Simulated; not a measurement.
**ScIr: one cell under several functionals**

How much do pressure and electronic structure of ScIr hang on the functional? The cell is held and solved under LDA, PBEsol, r²SCAN.

Method: DFT, scalar-relativistic, functionals as named in each step.

### 1 Starting point

The structure is cubic, space group Pm-3m (No. 221). The conventional cell has a = 3.206 Å, b = 3.206 Å, c = 3.206 Å, α = 90.00°, β = 90.00°, γ = 90.00°. Sc (site symmetry m-3m) has 8 Ir at 2.78 Å as nearest neighbours. Ir (site symmetry m-3m) is surrounded by 8 Sc at 2.78 Å.

As a file:

```
Sc Ir
1.0
     3.20600    0.00000    0.00000
     0.00000    3.20600    0.00000
     0.00000    0.00000    3.20600
Sc Ir
1 1
Direct
  0.50000 0.50000 0.50000
  0.00000 0.00000 0.00000
```

Atoms are numbered in the order of the input: Sc1, Ir2.

### 2 LDA, LAPW

Contents of input.yaml:

```yaml
crystal:
  lattice:
    - [3.206, 0.0, 0.0]
    - [0.0, 3.206, 0.0]
    - [0.0, 0.0, 3.206]
  atoms:
    - { symbol: Sc, position: [0.5, 0.5, 0.5] }
    - { symbol: Ir, position: [0.0, 0.0, 0.0] }
kpoints:
  mp_grid: { grid: [10, 10, 10] }
  band_path:
    path:
      - [0.0, 0.0, 0.0]
      - [0.0, 0.5, 0.0]
      - [0.5, 0.5, 0.0]
      - [0.0, 0.0, 0.0]
      - [0.5, 0.5, 0.5]
      - [0.0, 0.5, 0.0]
      - [0.5, 0.5, 0.5]
      - [0.5, 0.5, 0.0]
    npoints: 5
scf:
  occupations: { method: fermi_dirac, width: 0.05 }
hamiltonian:
  xc: lda
  pseudopotentials: { kind: all_electron, lapw: { basis_error: 0.00025 } }
output:
  forces: true
  stress: true
  eigenvalues: true
```

The log of the run (excerpt; [...] marks lines left out):

```text
LAPW: plane waves up to 8.655 Å⁻¹, error target 2.5e-4 eV per atom; small_component_spin mean_spin; Sc in spheres of 1.341 Å, 17 of its electrons in bands, Dirac shells []; Ir in spheres of 1.435 Å, 41 of its electrons in bands, Dirac shells []
[...]
Pseudopotentials: kind: all_electron
Pseudopotential: Sc, LAPW, valence charge 17, Koelling and Harmon's equation, gaussian nucleus
Pseudopotential: Ir, LAPW, valence charge 41, Koelling and Harmon's equation, gaussian nucleus
Functional definition: SPW92
[...]
Crystal: 2 atoms, lattice volume = 32.953 Å³
Basis set: ecut = 285.43091918926353 eV, 365 PW (Γ), exchange–correlation at level 2
Bands: 35, of which v1, the nominal top of the filled ones, is band 29 counted from 1 (28 counted from 0)
Symmetry: 48 space group operations
Space group: Pm-3m (ITA 221), of the structure as read, at distance tolerance 3.2e-5 Å
k-points: 56 of 1000
[...]
SCF iter   1: F=—  HF=-505505.373894 eV  |F-HF|=—  |Δ(HF+E_count)|=         —  Δρ=2.58e-2  dr2=3.56e-1  ethr=6.14e-4  ⟨swp⟩=2.3  Hψ=12393  notcnv=0
[...]
the basis was enlarged: its passes take 1.6 MiB over the memory plan, 1 of 1 planned eigensolver slots
[...]
SCF iter  10: F=-505505.145977 eV  HF=-505505.145977 eV  |F-HF|=3.06e-8  |Δ(HF+E_count)|=   1.15e-7  Δρ=6.97e-6  dr2=1.69e-8  ethr=1.01e-9  ⟨swp⟩=2.0  Hψ=5851  notcnv=0
[...]
NSCF: frozen V_eff on 36 k-points
SCF converged after 10 iterations
Free energy (F): -505505.145977 eV
[...]
E sigma→0 (E₀):  -505505.141425 eV
Entropy (-TS):   -0.009104 eV (-4.552 meV/atom)
Fermi energy:    20.676399 eV
[...]
--- Forces (eV/Å), atoms counted from 1 ---
  atom   1  Sc    -0.00000000     0.00000000    -0.00000000
  atom   2  Ir     0.00000000    -0.00000000    -0.00000000
[...]
--- Stress (GPa, compression-positive) ---
       -7.422898      -0.000000       0.000000
       -0.000000      -7.422898       0.000000
        0.000000       0.000000      -7.422898
  P = ⅓ Tr σ = -7.4229 GPa (-74.229 kbar)
--- Band table (eV; the first three rows and the last of 56) ---
[...]
```

Wall time 8.2 s (1 thread, shared host).

Read from it: pressure -7.42 GPa; no gap.

### 3 LDA, PAW

input.yaml, as its differences from that of step 2:

```diff
@@ -25,3 +25,3 @@
   xc: lda
-  pseudopotentials: { kind: all_electron, lapw: { basis_error: 0.00025 } }
+  pseudopotentials: { kind: paw }
 output:
@@ -30 +30,2 @@
   eigenvalues: true
+  efg: { contact_densities: true }
```

The log of the run (excerpt; [...] marks lines left out):

```text
Ir: output.efg is read without spin–orbit coupling, which moves field gradients at and beside such atoms by some per cent and up to a factor of two; PAW files take it under magnetization.noncollinear and magnetization.spin_orbit
[...]
Pseudopotentials: kind: paw
Pseudopotential: Sc, paw, valence charge 11, recommended cutoff 420 eV (normal)
Pseudopotential: Ir, paw, valence charge 17, recommended cutoff 420 eV (normal)
[... 1 set-up line as earlier in the session ...]
[...]
Crystal: 2 atoms, lattice volume = 32.953 Å³
Basis set: ecut = 420 eV, 619 PW (Γ)
Bands: 18, of which v1, the nominal top of the filled ones, is band 14 counted from 1 (13 counted from 0)
[... 2 set-up lines as earlier in the session ...]
k-points: 56 of 1000
[...]
  atom   1  Sc     0.00000000    -0.00000000     0.00000000
  atom   2  Ir    -0.00000000     0.00000000    -0.00000000
[...]
--- Stress (GPa, compression-positive) ---
       -7.440466       0.000000       0.000000
        0.000000      -7.440466       0.000000
        0.000000       0.000000      -7.440466
  P = ⅓ Tr σ = -7.4405 GPa (-74.405 kbar)
--- PAW observables at the nuclei: V_zz in 10²¹ V/m², potentials from the cell's mean, atoms counted from 1 ---
  atom   1  Sc V_zz =    +0.000000   η = 0.0000   by run symmetry: forbidden
            electrostatic potential = -2380.161090 V   contact ρ = 48238.077689 e/Å³
  atom   2  Ir V_zz =    +0.000000   η = 0.0000   by run symmetry: forbidden
            electrostatic potential = -15788.047530 V   contact ρ = 11123849.781081 e/Å³
--- Band table (eV; the first three rows and the last of 56) ---
  k-point 0: bands = ["-74.3402", "-31.1210", "-31.1210", "-31.1210", "-30.8863", "-9.6959", "-9.6959", "-9.6959", "9.8337", "12.8341", "12.8341", "15.9446", "15.9446", "15.9446", "20.0110", "20.0110", "22.1237", "22.1237"]
[...]
```

Wall time 1.9 s (1 thread, shared host).

Result: pressure -7.44 GPa; no gap.

### 4 PBEsol, LAPW

input.yaml, as its differences from that of step 3:

```diff
@@ -24,4 +24,4 @@
 hamiltonian:
-  xc: lda
-  pseudopotentials: { kind: paw }
+  xc: pbesol
+  pseudopotentials: { kind: all_electron, lapw: { basis_error: 0.00025 } }
 output:
@@ -30,2 +30 @@
   eigenvalues: true
-  efg: { contact_densities: true }
```

The log of the run (excerpt; [...] marks lines left out):

```text
LAPW: plane waves up to 8.676 Å⁻¹, error target 2.5e-4 eV per atom; small_component_spin mean_spin; Sc in spheres of 1.344 Å, 17 of its electrons in bands, Dirac shells []; Ir in spheres of 1.433 Å, 41 of its electrons in bands, Dirac shells []
[...]
[... 3 set-up lines as earlier in the session ...]
Functional definition: PBEsol
[...]
Crystal: 2 atoms, lattice volume = 32.953 Å³
Basis set: ecut = 286.79311343934467 eV, 365 PW (Γ), exchange–correlation at level 2
Bands: 35, of which v1, the nominal top of the filled ones, is band 29 counted from 1 (28 counted from 0)
[... 2 set-up lines as earlier in the session ...]
k-points: 56 of 1000
[...]
the basis was enlarged: its passes take 1.8 MiB over the memory plan, 1 of 1 planned eigensolver slots
[...]
SCF iter  10: F=-505662.837878 eV  HF=-505662.837878 eV  |F-HF|=6.52e-9  |Δ(HF+E_count)|=   3.13e-8  Δρ=5.55e-6  dr2=9.26e-9  ethr=5.26e-10  ⟨swp⟩=2.0  Hψ=5851  notcnv=0
[...]
NSCF: frozen V_eff on 36 k-points
SCF converged after 10 iterations
Free energy (F): -505662.837878 eV
[...]
E sigma→0 (E₀):  -505662.833645 eV
Entropy (-TS):   -0.008466 eV (-4.233 meV/atom)
Fermi energy:    20.871533 eV
[...]
--- Forces (eV/Å), atoms counted from 1 ---
  atom   1  Sc    -0.00000000     0.00000000    -0.00000000
  atom   2  Ir    -0.00000000    -0.00000000    -0.00000000
[...]
--- Stress (GPa, compression-positive) ---
       -2.842630       0.000000       0.000000
        0.000000      -2.842630       0.000000
        0.000000       0.000000      -2.842630
  P = ⅓ Tr σ = -2.8426 GPa (-28.426 kbar)
--- Band table (eV; the first three rows and the last of 56) ---
[...]
```

It took 8.3 s on 1 thread, shared host.

Result: pressure -2.84 GPa; no gap.

### 5 PBEsol, PAW

input.yaml, as its differences from that of step 4:

```diff
@@ -25,3 +25,3 @@
   xc: pbesol
-  pseudopotentials: { kind: all_electron, lapw: { basis_error: 0.00025 } }
+  pseudopotentials: { kind: paw }
 output:
@@ -30 +30,2 @@
   eigenvalues: true
+  efg: { contact_densities: true }
```

The log of the run (excerpt; [...] marks lines left out):

```text
Ir: output.efg is read without spin–orbit coupling, which moves field gradients at and beside such atoms by some per cent and up to a factor of two; PAW files take it under magnetization.noncollinear and magnetization.spin_orbit
[...]
[... 4 set-up lines as earlier in the session ...]
[...]
Crystal: 2 atoms, lattice volume = 32.953 Å³
Basis set: ecut = 420 eV, 619 PW (Γ), exchange–correlation on 48×48×48 points (8 copies of the dense FFT grid, shifted against one another)
Bands: 18, of which v1, the nominal top of the filled ones, is band 14 counted from 1 (13 counted from 0)
[... 2 set-up lines as earlier in the session ...]
k-points: 56 of 1000
[...]
  atom   1  Sc     0.00000000    -0.00000000    -0.00000000
  atom   2  Ir    -0.00000000    -0.00000000     0.00000000
[...]
--- Stress (GPa, compression-positive) ---
       -2.845848       0.000000       0.000000
        0.000000      -2.845848       0.000000
        0.000000       0.000000      -2.845848
  P = ⅓ Tr σ = -2.8458 GPa (-28.458 kbar)
--- PAW observables at the nuclei: V_zz in 10²¹ V/m², potentials from the cell's mean, atoms counted from 1 ---
  atom   1  Sc V_zz =    +0.000000   η = 0.0000   by run symmetry: forbidden
            electrostatic potential = -2380.130402 V   contact ρ = 48431.780247 e/Å³
  atom   2  Ir V_zz =    +0.000000   η = 0.0000   by run symmetry: forbidden
            electrostatic potential = -15787.868717 V   contact ρ = 11152184.351930 e/Å³
--- Band table (eV; the first three rows and the last of 56) ---
  k-point 0: bands = ["-74.1016", "-30.9546", "-30.9348", "-30.9348", "-30.9348", "-9.5795", "-9.5795", "-9.5795", "9.9816", "13.0118", "13.0118", "16.1300", "16.1300", "16.1300", "20.2491", "20.2491", "22.3680", "22.3680"]
[...]
```

Wall time 1.9 s (1 thread, shared host).

In short: pressure -2.85 GPa; no gap.

### 6 r²SCAN, LAPW

input.yaml, as its differences from that of step 5:

```diff
@@ -24,4 +24,4 @@
 hamiltonian:
-  xc: pbesol
-  pseudopotentials: { kind: paw }
+  xc: r2scan
+  pseudopotentials: { kind: all_electron, lapw: { basis_error: 0.00025 } }
 output:
@@ -30,2 +30 @@
   eigenvalues: true
-  efg: { contact_densities: true }
```

The log of the run (excerpt; [...] marks lines left out):

```text
LAPW: plane waves up to 8.685 Å⁻¹, error target 2.5e-4 eV per atom; small_component_spin mean_spin; Sc in spheres of 1.345 Å, 17 of its electrons in bands, Dirac shells []; Ir in spheres of 1.431 Å, 41 of its electrons in bands, Dirac shells []
[...]
[... 3 set-up lines as earlier in the session ...]
Functional definition: r2SCAN
[...]
Crystal: 2 atoms, lattice volume = 32.953 Å³
Basis set: ecut = 287.37432874603576 eV, 365 PW (Γ), exchange–correlation at level 3
Bands: 35, of which v1, the nominal top of the filled ones, is band 29 counted from 1 (28 counted from 0)
[... 2 set-up lines as earlier in the session ...]
k-points: 56 of 1000
[...]
the basis was enlarged: its passes take 6.7 MiB over the memory plan, 1 of 1 planned eigensolver slots
[...]
SCF iter  10: F=-505884.454728 eV  HF=-505884.454728 eV  |F-HF|=6.15e-8  |Δ(HF+E_count)|=   2.58e-7  Δρ=1.13e-5  dr2=4.62e-8  dr2_τ=7.77e-8  ethr=8.30e-10  ⟨swp⟩=3.0  Hψ=6088  notcnv=0
[...]
NSCF: frozen V_eff on 36 k-points
SCF converged after 10 iterations
Free energy (F): -505884.454728 eV
[...]
E sigma→0 (E₀):  -505884.450993 eV
Entropy (-TS):   -0.007469 eV (-3.734 meV/atom)
Fermi energy:    21.044845 eV
[...]
--- Forces (eV/Å), atoms counted from 1 ---
  atom   1  Sc    -0.00000000     0.00000000     0.00000000
  atom   2  Ir    -0.00000000     0.00000000     0.00000000
[...]
--- Stress (GPa, compression-positive) ---
        0.977687      -0.000000       0.000000
       -0.000000       0.977687       0.000000
        0.000000       0.000000       0.977687
  P = ⅓ Tr σ = 0.9777 GPa (9.777 kbar)
--- Band table (eV; the first three rows and the last of 56) ---
[...]
```

Wall time 10 s (1 thread, shared host).

Read from it: pressure 0.98 GPa; no gap.

### 7 r²SCAN, PAW

input.yaml, as its differences from that of step 6:

```diff
@@ -25,3 +25,3 @@
   xc: r2scan
-  pseudopotentials: { kind: all_electron, lapw: { basis_error: 0.00025 } }
+  pseudopotentials: { kind: paw }
 output:
@@ -30 +30,2 @@
   eigenvalues: true
+  efg: { contact_densities: true }
```

The log of the run (excerpt; [...] marks lines left out):

```text
Ir: output.efg is read without spin–orbit coupling, which moves field gradients at and beside such atoms by some per cent and up to a factor of two; PAW files take it under magnetization.noncollinear and magnetization.spin_orbit
[...]
[... 1 set-up line as earlier in the session ...]
Pseudopotential: Sc, paw, valence charge 11, recommended cutoff 500 eV (meta_gga)
Pseudopotential: Ir, paw, valence charge 17, recommended cutoff 500 eV (meta_gga)
[... 1 set-up line as earlier in the session ...]
[...]
Crystal: 2 atoms, lattice volume = 32.953 Å³
Basis set: ecut = 500 eV, 847 PW (Γ), exchange–correlation on 96×96×96 points (64 copies of the dense FFT grid, shifted against one another)
Bands: 18, of which v1, the nominal top of the filled ones, is band 14 counted from 1 (13 counted from 0)
[... 2 set-up lines as earlier in the session ...]
k-points: 56 of 1000
[...]
  atom   1  Sc    -0.00000000    -0.00000000    -0.00000000
  atom   2  Ir    -0.00000000     0.00000000     0.00000000
[...]
--- Stress (GPa, compression-positive) ---
        1.003287       0.000000       0.000000
        0.000000       1.003287       0.000000
        0.000000       0.000000       1.003287
  P = ⅓ Tr σ = 1.0033 GPa (10.033 kbar)
--- PAW observables at the nuclei: V_zz in 10²¹ V/m², potentials from the cell's mean, atoms counted from 1 ---
  atom   1  Sc V_zz =    -0.000000   η = 0.0000   by run symmetry: forbidden
            electrostatic potential = -2379.462839 V   contact ρ = 48505.608015 e/Å³
  atom   2  Ir V_zz =    +0.000000   η = 0.0000   by run symmetry: forbidden
            electrostatic potential = -15788.069836 V   contact ρ = 11161243.464609 e/Å³
--- Band table (eV; the first three rows and the last of 56) ---
  k-point 0: bands = ["-76.0237", "-33.2640", "-32.2754", "-32.2754", "-32.2754", "-10.8032", "-10.8032", "-10.8032", "9.6939", "12.9358", "12.9358", "16.0664", "16.0664", "16.0664", "20.6202", "20.6202", "22.6587", "22.6587"]
[...]
```

Run time: 3 s. Hardware: 1 thread, shared host.

In short: pressure 1.00 GPa; no gap.

### 8 Comparison

| run | pressure (GPa) | SCF cycles, all passes | time |
| --- | --- | --- | --- |
| LDA, LAPW | -7.42 | 10 | 8.2 s |
| LDA, PAW | -7.44 | 6 | 1.9 s |
| PBEsol, LAPW | -2.84 | 10 | 8.3 s |
| PBEsol, PAW | -2.85 | 6 | 1.9 s |
| r²SCAN, LAPW | 0.98 | 10 | 10 s |
| r²SCAN, PAW | 1.00 | 7 | 3 s |

### 9 Results

| quantity | value |
| --- | --- |
| pressure, LDA (LAPW) | -7.42 GPa |
| pressure, PBEsol (LAPW) | -2.84 GPa |
| pressure, r²SCAN (LAPW) | 0.98 GPa |

LAPW pressures run LDA (-7.4 GPa) < PBEsol (-2.8 GPa) < r²SCAN (1.0 GPa); a lower pressure means a smaller equilibrium volume. Over the pairs set side by side here (LDA, PBEsol, r²SCAN), PAW stays within 0.03 GPa of LAPW. Spin-orbit coupling is left out, though the cell holds Ir; in elements this heavy it can shift bands and gaps by tenths of an eV.
